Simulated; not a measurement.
# AlAu4: a listed cell, distorted in several ways

How do energy, forces, pressure and gap of AlAu4 change under swapped elements, distortions that keep the symmetry? Each case is one self-consistent run.

Computed with an electronic-structure code (DFT PBEsol, scalar-relativistic, plane waves, PAW, unless a step's input says otherwise).

## (1) The starting structure

It takes space group C2/m (No. 12, monoclinic). The conventional cell has a = 4.849 Å, b = 3.428 Å, c = 10.918 Å, α = 90.00°, β = 95.08°, γ = 90.00°. Al (site symmetry 2/m) has 6 Au at 2.58 to 2.68 Å as nearest neighbours. Around Au (site symmetry m) lie 3 Al at 2.58 to 2.68 Å and 7 Au at 2.96 to 2.97 Å. Au (site symmetry m) is surrounded by 10 Au at 2.88 to 2.97 Å.

Structure file:

```xyz
5
Lattice="2.4247 -1.7141 0.0000 2.4247 1.7141 0.0000 -0.9672 0.0000 10.8750" Properties=species:S:1:pos:R:3 pbc="T T T"
Al    0.0000    0.0000    0.0000
Au    2.1780    0.0000    8.9387
Au    0.3776    0.0000    6.5897
Au    3.5047    0.0000    4.2853
Au    1.7042    0.0000    1.9363
```

The structure comes from the Materials Project (structure only).

## (2) The listed cell as it stands

Input file input.yaml:

```yaml
crystal:
  lattice:
    - [2.424715, -1.714097, 0.0]
    - [2.424715, 1.714097, 0.0]
    - [-0.967191, 0.0, 10.875026]
  atoms:
    - { symbol: Al, position: [0.0, 0.0, 0.0] }
    - { symbol: Au, position: [0.613056, 0.613056, 0.821947] }
    - { symbol: Au, position: [0.19871, 0.19871, 0.605949] }
    - { symbol: Au, position: [0.80129, 0.80129, 0.394051] }
    - { symbol: Au, position: [0.386944, 0.386944, 0.178053] }
basis:
  ecutwfc: 420
kpoints:
  mp_grid: { grid: [12, 12, 4] }
hamiltonian:
  xc: pbesol
scf:
  occupations: { method: gaussian, width: 0.1 }
output:
  forces: true
  stress: true
  eigenvalues: true
  populations: true
```

Standard output (excerpt; [...] marks lines left out):

```text
Warning: RAYON_NUM_THREADS=1 ignored (pool sized by the plan → 1); use --threads N
[...]
Pseudopotentials: kind: paw
Pseudopotential: Al, paw, valence charge 3, recommended cutoff 420 eV (normal), Al.paw
Pseudopotential: Au, paw, valence charge 19, recommended cutoff 420 eV (normal), Au.paw
Functional definition: PBEsol
[...]
Crystal: 5 atoms, lattice volume = 90.397 Å³
Basis set: ecut = 420 eV, 1747 PW (Γ), exchange–correlation on 40×40×150 points (8 copies of the dense FFT grid, shifted against one another)
Bands: 48, of which v1, the nominal top of the filled ones, is band 40 counted from 1 (39 counted from 0)
Symmetry: 4 space group operations
Space group: C2/m (ITA 12), of the structure as read, at distance tolerance 4.5e-5 Å
k-points: 164 of 576
[...]
SCF iter   1: F=—  HF=-52553.491237 eV  |F-HF|=—  |Δ(HF+E_count)|=         —  Δρ=5.98e-3  dr2=4.04e-2  ethr=1.77e-3  ⟨swp⟩=6.6  Hψ=28751  notcnv=0  defer=91
[...]
SCF iter   8: F=-52553.483869 eV  HF=-52553.483869 eV  |F-HF|=4.49e-9  |Δ(HF+E_count)|=   1.01e-8  Δρ=1.58e-6  dr2=5.56e-9  ethr=1.27e-10  ⟨swp⟩=3.1  Hψ=21223  notcnv=0
[...]
SCF converged after 8 iterations
Free energy (F): -52553.483869 eV
[...]
E sigma→0 (E₀):  -52553.479860 eV
Entropy (-TS):   -0.008018 eV (-1.604 meV/atom)
Fermi energy:    16.529083 eV
[...]
--- Forces (eV/Å), atoms counted from 1 ---
  atom   1  Al     0.00000000     0.00000000     0.00000000
  atom   2  Au     0.01937290     0.00000000    -0.11536462
  atom   3  Au     0.03921749     0.00000000    -0.04966806
  atom   4  Au    -0.03921749     0.00000000     0.04966806
  atom   5  Au    -0.01937290     0.00000000     0.11536462
[...]
--- Stress (GPa, compression-positive) ---
       -7.378237       0.000000      -0.099827
        0.000000      -7.918463       0.000000
       -0.099827       0.000000      -9.088550
  P = ⅓ Tr σ = -8.1284 GPa (-81.284 kbar)
--- Band table (eV; the first three rows and the last of 164) ---
[...]
--- Löwdin populations: 5 sites ---
  site symbol       q [e]
     0     Al      3.3886
     1     Au     18.6034
     2     Au     18.9004
     3     Au     18.9004
     4     Au     18.6034
  spilling = 0.007643 (of n_electrons = 79.000000)
```

Wall time 18 s (1 thread of an x86-64 CPU, shared host); peak memory 0.69 GiB.

Per atom:

| atom | Löwdin electrons |
| --- | --- |
| Al1 | 3.39 |
| Au2 | 18.60 |
| Au3 | 18.90 |
| Au4 | 18.90 |
| Au5 | 18.60 |

The Löwdin counts miss 0.60 of the 79 electrons, which the atomic orbitals do not span, so they are no charges.

## (3) Substitution of an element, cell strained: Al → Sc, first probe

Against the listed cell: Sc takes all sites of Al, and lengths are scaled by 1.044 as a first guess of the size; strain xx, yy, zz, yz, xz, xy = -6.6, +4.0, -3.4, +0.0, +5.7, +0.0 %; atoms moved by 0.06 Å root mean square, at most 0.07 Å.

Input file input.yaml:

```yaml
crystal:
  lattice:
    - [2.363591355, -1.8612942679, 0.1448254194]
    - [2.363591355, 1.8612942679, 0.1448254194]
    - [-0.2932567683, 0.0, 10.9151292881]
  atoms:
    - { symbol: Sc, position: [0.0, 0.0, 0.0] }
    - { symbol: Au, position: [0.6098669567, 0.6098669567, 0.8163307935] }
    - { symbol: Au, position: [0.2098863755, 0.2098863755, 0.610737738] }
    - { symbol: Au, position: [0.7901136245, 0.7901136245, 0.389262262] }
    - { symbol: Au, position: [0.3901330433, 0.3901330433, 0.1836692065] }
basis:
  ecutwfc: 420
kpoints:
  mp_grid: { grid: [6, 6, 2] }
hamiltonian:
  xc: pbesol
scf:
  occupations: { method: gaussian, width: 0.1 }
output:
  forces: true
  stress: true
  eigenvalues: true
```

Standard output (excerpt; [...] marks lines left out):

```text
[...]
SCF converged after 8 iterations
Free energy (F): -54140.600373 eV
[...]
E sigma→0 (E₀):  -54140.593079 eV
Entropy (-TS):   -0.014589 eV (-2.918 meV/atom)
Fermi energy:    16.407187 eV
[...]
--- Forces (eV/Å), atoms counted from 1 ---
  atom   1  Sc     0.00000000     0.00000000     0.00000000
  atom   2  Au    -0.21491190    -0.00000000    -0.30905577
  atom   3  Au    -0.00796900    -0.00000000    -0.43347417
  atom   4  Au     0.00796900     0.00000000     0.43347417
  atom   5  Au     0.21491190     0.00000000     0.30905577
[...]
--- Stress (GPa, compression-positive) ---
       -5.586970       0.000000       1.304641
        0.000000      -3.920901      -0.000000
        1.304640      -0.000000      -8.247826
  P = ⅓ Tr σ = -5.9186 GPa (-59.186 kbar)
--- Band table (eV; the first three rows and the last of 26) ---
[...]
```

Wall time 3.1 s (1 thread of an x86-64 CPU, shared host); peak memory 0.46 GiB.

## (4) Substitution of an element, cell strained: Al → Sc

input.yaml, as its differences from that of step 3:

```diff
@@ -14,3 +14,3 @@
 kpoints:
-  mp_grid: { grid: [6, 6, 2] }
+  mp_grid: { grid: [12, 12, 4] }
 hamiltonian:
@@ -23 +23,2 @@
   eigenvalues: true
+  populations: true
```

Standard output (excerpt; [...] marks lines left out):

```text
Warning: RAYON_NUM_THREADS=1 ignored (pool sized by the plan → 1); use --threads N
[...]
[... 1 set-up line as earlier in the session ...]
Pseudopotential: Sc, paw, valence charge 11, recommended cutoff 420 eV (normal), Sc.paw
[... 2 set-up lines as earlier in the session ...]
[...]
Crystal: 5 atoms, lattice volume = 96.197 Å³
Basis set: ecut = 420 eV, 1837 PW (Γ), exchange–correlation on 48×48×150 points (8 copies of the dense FFT grid, shifted against one another)
Bands: 53, of which v1, the nominal top of the filled ones, is band 44 counted from 1 (43 counted from 0)
[... 1 set-up line as earlier in the session ...]
Space group: C2/m (ITA 12), of the structure as read, at distance tolerance 4.6e-5 Å
k-points: 164 of 576
[...]
SCF iter   1: F=—  HF=-54140.695088 eV  |F-HF|=—  |Δ(HF+E_count)|=         —  Δρ=7.05e-3  dr2=1.05e-1  ethr=1.77e-3  ⟨swp⟩=5.5  Hψ=26294  notcnv=0  defer=9
[...]
SCF converged after 8 iterations
Free energy (F): -54140.680347 eV
[...]
E sigma→0 (E₀):  -54140.675924 eV
Entropy (-TS):   -0.008846 eV (-1.769 meV/atom)
Fermi energy:    16.470164 eV
[...]
--- Forces (eV/Å), atoms counted from 1 ---
  atom   1  Sc    -0.00000000     0.00000000     0.00000000
  atom   2  Au    -0.24355511    -0.00000000    -0.31462608
  atom   3  Au    -0.01089722    -0.00000000    -0.45100128
  atom   4  Au     0.01089722     0.00000000     0.45100128
  atom   5  Au     0.24355511     0.00000000     0.31462608
[...]
--- Stress (GPa, compression-positive) ---
       -6.317487       0.000000       1.269907
        0.000000      -4.412852      -0.000000
        1.269907      -0.000000      -8.347682
  P = ⅓ Tr σ = -6.3593 GPa (-63.593 kbar)
--- Band table (eV; the first three rows and the last of 164) ---
[...]
--- Löwdin populations: 5 sites ---
  site symbol       q [e]
     0     Sc     10.8205
     1     Au     18.7867
     2     Au     18.9432
     3     Au     18.9432
     4     Au     18.7867
  spilling = 0.008274 (of n_electrons = 87.000000)
```

It took 21 s on 1 thread of an x86-64 CPU, shared host; peak memory 0.79 GiB.

Site by site:

| atom | Löwdin electrons |
| --- | --- |
| Sc1 | 10.82 |
| Au2 | 18.79 |
| Au3 | 18.94 |
| Au4 | 18.94 |
| Au5 | 18.79 |

The Löwdin counts miss 0.72 of the 87 electrons, which the atomic orbitals do not span, so they are no charges.

## (5) Substitution of an element, cell strained: Au → W, first probe

What differs from the listed cell: W takes all sites of Au, and lengths are scaled by 1.094 as a first guess of the size; strain xx, yy, zz, yz, xz, xy = -6.5, -2.5, +1.5, +0.0, +3.4, +0.0 %; atoms moved by 0.06 Å root mean square, at most 0.08 Å.

Input file input.yaml:

```yaml
crystal:
  lattice:
    - [2.4802925962, -1.8276338827, 0.0912369572]
    - [2.4802925962, 1.8276338827, 0.0912369572]
    - [-0.5801557685, 0.0, 12.037161521]
  atoms:
    - { symbol: Al, position: [0.0, 0.0, 0.0] }
    - { symbol: W, position: [0.6225623877, 0.6225623877, 0.8233861056] }
    - { symbol: W, position: [0.2157222899, 0.2157222899, 0.6067868059] }
    - { symbol: W, position: [0.7842777101, 0.7842777101, 0.3932131941] }
    - { symbol: W, position: [0.3774376123, 0.3774376123, 0.1766138944] }
basis:
  ecutwfc: 420
kpoints:
  mp_grid: { grid: [6, 6, 2] }
hamiltonian:
  xc: pbesol
scf:
  occupations: { method: gaussian, width: 0.1 }
output:
  forces: true
  stress: true
  eigenvalues: true
```

Standard output (excerpt; [...] marks lines left out):

```text
[...]
SCF converged after 7 iterations
Free energy (F): -41543.273125 eV
[...]
E sigma→0 (E₀):  -41543.259850 eV
Entropy (-TS):   -0.026552 eV (-5.310 meV/atom)
Fermi energy:    13.139266 eV
[...]
--- Forces (eV/Å), atoms counted from 1 ---
  atom   1  Al    -0.00000000     0.00000000     0.00000000
  atom   2  W      0.01501237     0.00000000    -1.98300844
  atom   3  W      0.11268281    -0.00000000    -0.10323175
  atom   4  W     -0.11268281     0.00000000     0.10323175
  atom   5  W     -0.01501237    -0.00000000     1.98300844
[...]
--- Stress (GPa, compression-positive) ---
      -47.438032       0.000000       4.238656
        0.000000     -45.307641       0.000000
        4.238655       0.000000     -36.557159
  P = ⅓ Tr σ = -43.1009 GPa (-431.009 kbar)
--- Band table (eV; the first three rows and the last of 26) ---
[...]
```

It took 2.4 s on 1 thread of an x86-64 CPU, shared host; peak memory 0.42 GiB.

## (6) Substitution of an element, cell strained: Au → W

input.yaml, as its differences from that of step 5:

```diff
@@ -14,3 +14,3 @@
 kpoints:
-  mp_grid: { grid: [6, 6, 2] }
+  mp_grid: { grid: [12, 12, 4] }
 hamiltonian:
```

Standard output (excerpt; [...] marks lines left out):

```text
Warning: RAYON_NUM_THREADS=1 ignored (pool sized by the plan → 1); use --threads N
[...]
[... 2 set-up lines as earlier in the session ...]
Pseudopotential: W, paw, valence charge 14, recommended cutoff 420 eV (normal), W.paw
[... 1 set-up line as earlier in the session ...]
[...]
Crystal: 5 atoms, lattice volume = 109.324 Å³
Basis set: ecut = 420 eV, 2125 PW (Γ), exchange–correlation on 48×48×162 points (8 copies of the dense FFT grid, shifted against one another)
Bands: 36, of which v1, the nominal top of the filled ones, is band 30 counted from 1 (29 counted from 0)
[... 1 set-up line as earlier in the session ...]
Space group: C2/m (ITA 12), of the structure as read, at distance tolerance 4.8e-5 Å
k-points: 164 of 576
[...]
SCF iter   1: F=—  HF=-41543.239996 eV  |F-HF|=—  |Δ(HF+E_count)|=         —  Δρ=6.18e-3  dr2=1.54e-1  ethr=1.77e-3  ⟨swp⟩=4.8  Hψ=22819  notcnv=0
[...]
SCF iter   6: F=-41543.229333 eV  HF=-41543.229333 eV  |F-HF|=1.02e-8  |Δ(HF+E_count)|=   1.74e-7  Δρ=5.43e-6  dr2=3.23e-8  ethr=1.69e-10  ⟨swp⟩=9.1  Hψ=26888  notcnv=0
[...]
SCF converged after 6 iterations
Free energy (F): -41543.229333 eV
[...]
E sigma→0 (E₀):  -41543.215955 eV
Entropy (-TS):   -0.026756 eV (-5.351 meV/atom)
Fermi energy:    13.135459 eV
[...]
--- Forces (eV/Å), atoms counted from 1 ---
  atom   1  Al     0.00000000     0.00000000     0.00000000
  atom   2  W      0.02193398     0.00000000    -1.95635301
  atom   3  W      0.09249599    -0.00000000    -0.15728758
  atom   4  W     -0.09249599     0.00000000     0.15728758
  atom   5  W     -0.02193398    -0.00000000     1.95635301
[...]
--- Stress (GPa, compression-positive) ---
      -47.618706       0.000000       4.978567
        0.000000     -44.800818       0.000000
        4.978568       0.000000     -36.503803
  P = ⅓ Tr σ = -42.9744 GPa (-429.744 kbar)
--- Band table (eV; the first three rows and the last of 164) ---
[...]
```

Run time: 12 s. Hardware: 1 thread of an x86-64 CPU, shared host; peak memory 0.72 GiB.

## (7) A change within the space group

Against the listed cell: strain xx, yy, zz, yz, xz, xy = +10.6, -0.6, +3.8, +0.0, -1.5, +0.0 %; atoms moved by 0.15 Å root mean square, at most 0.20 Å.

Input file input.yaml:

```yaml
crystal:
  lattice:
    - [2.6824864516, -1.7046180436, -0.0364434664]
    - [2.6824864516, 1.7046180436, -0.0364434664]
    - [-1.233464716, 0.0, 11.3043363724]
  atoms:
    - { symbol: Al, position: [0.0, 0.0, 0.0] }
    - { symbol: Au, position: [0.5736314846, 0.5736314846, 0.8151693954] }
    - { symbol: Au, position: [0.1851530913, 0.1851530913, 0.6156314502] }
    - { symbol: Au, position: [0.8148469087, 0.8148469087, 0.3843685498] }
    - { symbol: Au, position: [0.4263685154, 0.4263685154, 0.1848306046] }
basis:
  ecutwfc: 420
kpoints:
  mp_grid: { grid: [12, 12, 4] }
hamiltonian:
  xc: pbesol
scf:
  occupations: { method: gaussian, width: 0.1 }
output:
  forces: true
  stress: true
  eigenvalues: true
  populations: true
```

Standard output (excerpt; [...] marks lines left out):

```text
Warning: RAYON_NUM_THREADS=1 ignored (pool sized by the plan → 1); use --threads N
[...]
[... 4 set-up lines as earlier in the session ...]
[...]
Crystal: 5 atoms, lattice volume = 103.228 Å³
Basis set: ecut = 420 eV, 2037 PW (Γ), exchange–correlation on 48×48×160 points (8 copies of the dense FFT grid, shifted against one another)
Bands: 48, of which v1, the nominal top of the filled ones, is band 40 counted from 1 (39 counted from 0)
[... 1 set-up line as earlier in the session ...]
Space group: C2/m (ITA 12), of the structure as read, at distance tolerance 4.7e-5 Å
k-points: 164 of 576
[...]
SCF iter   1: F=—  HF=-52552.264210 eV  |F-HF|=—  |Δ(HF+E_count)|=         —  Δρ=5.38e-3  dr2=3.54e-2  ethr=1.77e-3  ⟨swp⟩=6.5  Hψ=27607  notcnv=0  defer=78
[...]
SCF converged after 8 iterations
Free energy (F): -52552.258138 eV
[...]
E sigma→0 (E₀):  -52552.253797 eV
Entropy (-TS):   -0.008681 eV (-1.736 meV/atom)
Fermi energy:    13.680368 eV
[...]
--- Forces (eV/Å), atoms counted from 1 ---
  atom   1  Al     0.00000000     0.00000000     0.00000000
  atom   2  Au     0.21496842    -0.00000000     0.53376731
  atom   3  Au    -0.05772784     0.00000000    -0.35338086
  atom   4  Au     0.05772784    -0.00000000     0.35338086
  atom   5  Au    -0.21496842     0.00000000    -0.53376731
[...]
--- Stress (GPa, compression-positive) ---
      -15.593954      -0.000000      -1.064846
       -0.000000     -15.325458       0.000000
       -1.064847       0.000000     -18.269198
  P = ⅓ Tr σ = -16.3962 GPa (-163.962 kbar)
--- Band table (eV; the first three rows and the last of 164) ---
[...]
--- Löwdin populations: 5 sites ---
  site symbol       q [e]
     0     Al      3.3340
     1     Au     18.6567
     2     Au     18.9239
     3     Au     18.9239
     4     Au     18.6567
  spilling = 0.006390 (of n_electrons = 79.000000)
```

It took 19 s on 1 thread of an x86-64 CPU, shared host; peak memory 0.74 GiB.

Site by site:

| atom | Löwdin electrons |
| --- | --- |
| Al1 | 3.33 |
| Au2 | 18.66 |
| Au3 | 18.92 |
| Au4 | 18.92 |
| Au5 | 18.66 |

The Löwdin counts miss 0.50 of the 79 electrons, which the atomic orbitals do not span, so they are no charges.

## (8) Results

| step | case | energy (meV/atom) | pressure (GPa) | largest force (eV/Å) | gap on the mesh (eV) |
| --- | --- | --- | --- | --- | --- |
|  | listed cell | 0 | -8.1 | 0.12 | 0.00 |
| 4 | substitution of an element, cell strained: Al → Sc | n/a | -6.4 | 0.45 | 0.00 |
| 6 | substitution of an element, cell strained: Au → W | n/a | -43.0 | 1.96 | 0.00 |
| 7 | a change within the space group | +245.2 | -16.4 | 0.58 | 0.00 |

Energies are counted from the listed cell, with the smearing taken to zero. Other atoms or functionals have another zero of energy (n/a). A gap of 0.00 means none on the mesh at this level.

**Reading.** The listed cell carries -8.1 GPa and forces up to 0.12 eV/Å at this level, so it is not this functional's equilibrium. No comparable point lies below the listed cell. The runs treat Au, W without spin-orbit coupling.
